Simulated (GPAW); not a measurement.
Write an ASE script for GPAW 26.7.0 that does the following.

- Task: band structure
- Functional: PBEsol
- Potentials or basis: PAW data sets generated in the run's folder for this functional
- Cutoff: 600 eV
- Basis: pw
- k mesh: 7 × 7 × 7
- Occupations: fermi-dirac, width 0.05 eV
- Spin: no spin polarisation
- Maxiter: 150
- Band path: GXWKGLUWLK,UX
- Band points: 60

Crystal: Nb3Ru.

```
Ru Nb
1.0
     0.00000    3.23185    3.23185
     3.23185    0.00000    3.23185
     3.23185    3.23185    0.00000
Ru Nb
1 3
Direct
  0.00000 0.00000 0.00000
  0.50000 0.50000 0.50000
  0.75000 0.75000 0.75000
  0.25000 0.25000 0.25000
```

The cell comes from a database or a generator and needn't be the stable form of this composition.

One way to write it, as run:

run.py

```python
from ase import Atoms
from ase.dft.bandgap import bandgap
from ase.io import write
from ase.units import GPa
from gpaw import GPAW, PW, setup_paths

setup_paths.insert(0, '.')

atoms = Atoms(['Ru', 'Nb', 'Nb', 'Nb'],
              cell=[[0.0, 3.23185431, 3.23185431],
                    [3.23185431, 0.0, 3.23185431],
                    [3.23185431, 3.23185431, 0.0]],
              scaled_positions=[[0.0, 0.0, 0.0],
                                [0.5, 0.5, 0.5],
                                [0.75, 0.75, 0.75],
                                [0.25, 0.25, 0.25]],
              pbc=True)

calc = GPAW(mode=PW(600),
            xc='PBEsol',
            kpts={'size': (7, 7, 7), 'gamma': True},
            occupations={'name': 'fermi-dirac', 'width': 0.05},
            nbands=49,
            convergence={'density': 1e-05, 'energy': 1e-05},
            maxiter=150,
            txt='gpaw.txt')
atoms.calc = calc
energy = atoms.get_potential_energy()
forces = atoms.get_forces()
stress = atoms.get_stress()
calc.write('gs.gpw')
write('result.traj', atoms)
print(f'Energy: {energy:.6f} eV')
print('Forces (eV/A):')
print(forces.round(4))
print('Stress (GPa):', (stress / GPa).round(3))
print('Fermi level:', round(calc.get_fermi_level(), 4), 'eV')
print(f'Gap: {bandgap(calc)[0]:.4f} eV, direct: {bandgap(calc, direct=True)[0]:.4f} eV')

path = atoms.cell.bandpath('GXWKGLUWLK,UX', npoints=60, eps=1e-4)
bs_calc = calc.fixed_density(kpts=path, symmetry='off', nbands=68,
                             convergence={'bands': 'CBM+6.0', 'eigenstates': 1e-6}, txt='bands.txt')
bs = bs_calc.band_structure()
bs.write('bs.json')
print(f'Gap on the path: {bandgap(bs_calc)[0]:.4f} eV')
```

Potentials or basis: PAW data sets generated in the run's folder for this functional, pw.

Command:

```console
$ gpaw-setup -f PBEsol Nb Ru
$ OMP_NUM_THREADS=1 python run.py
```

Results of the run:

```yaml
Pressure: -8.3 GPa
Band_gap_along_the_path: none (metal or under the smearing width)
```

Wall time 2.1 min on 1 thread of Arm Neoverse V2, on a shared host, peak memory 0.44 GiB.
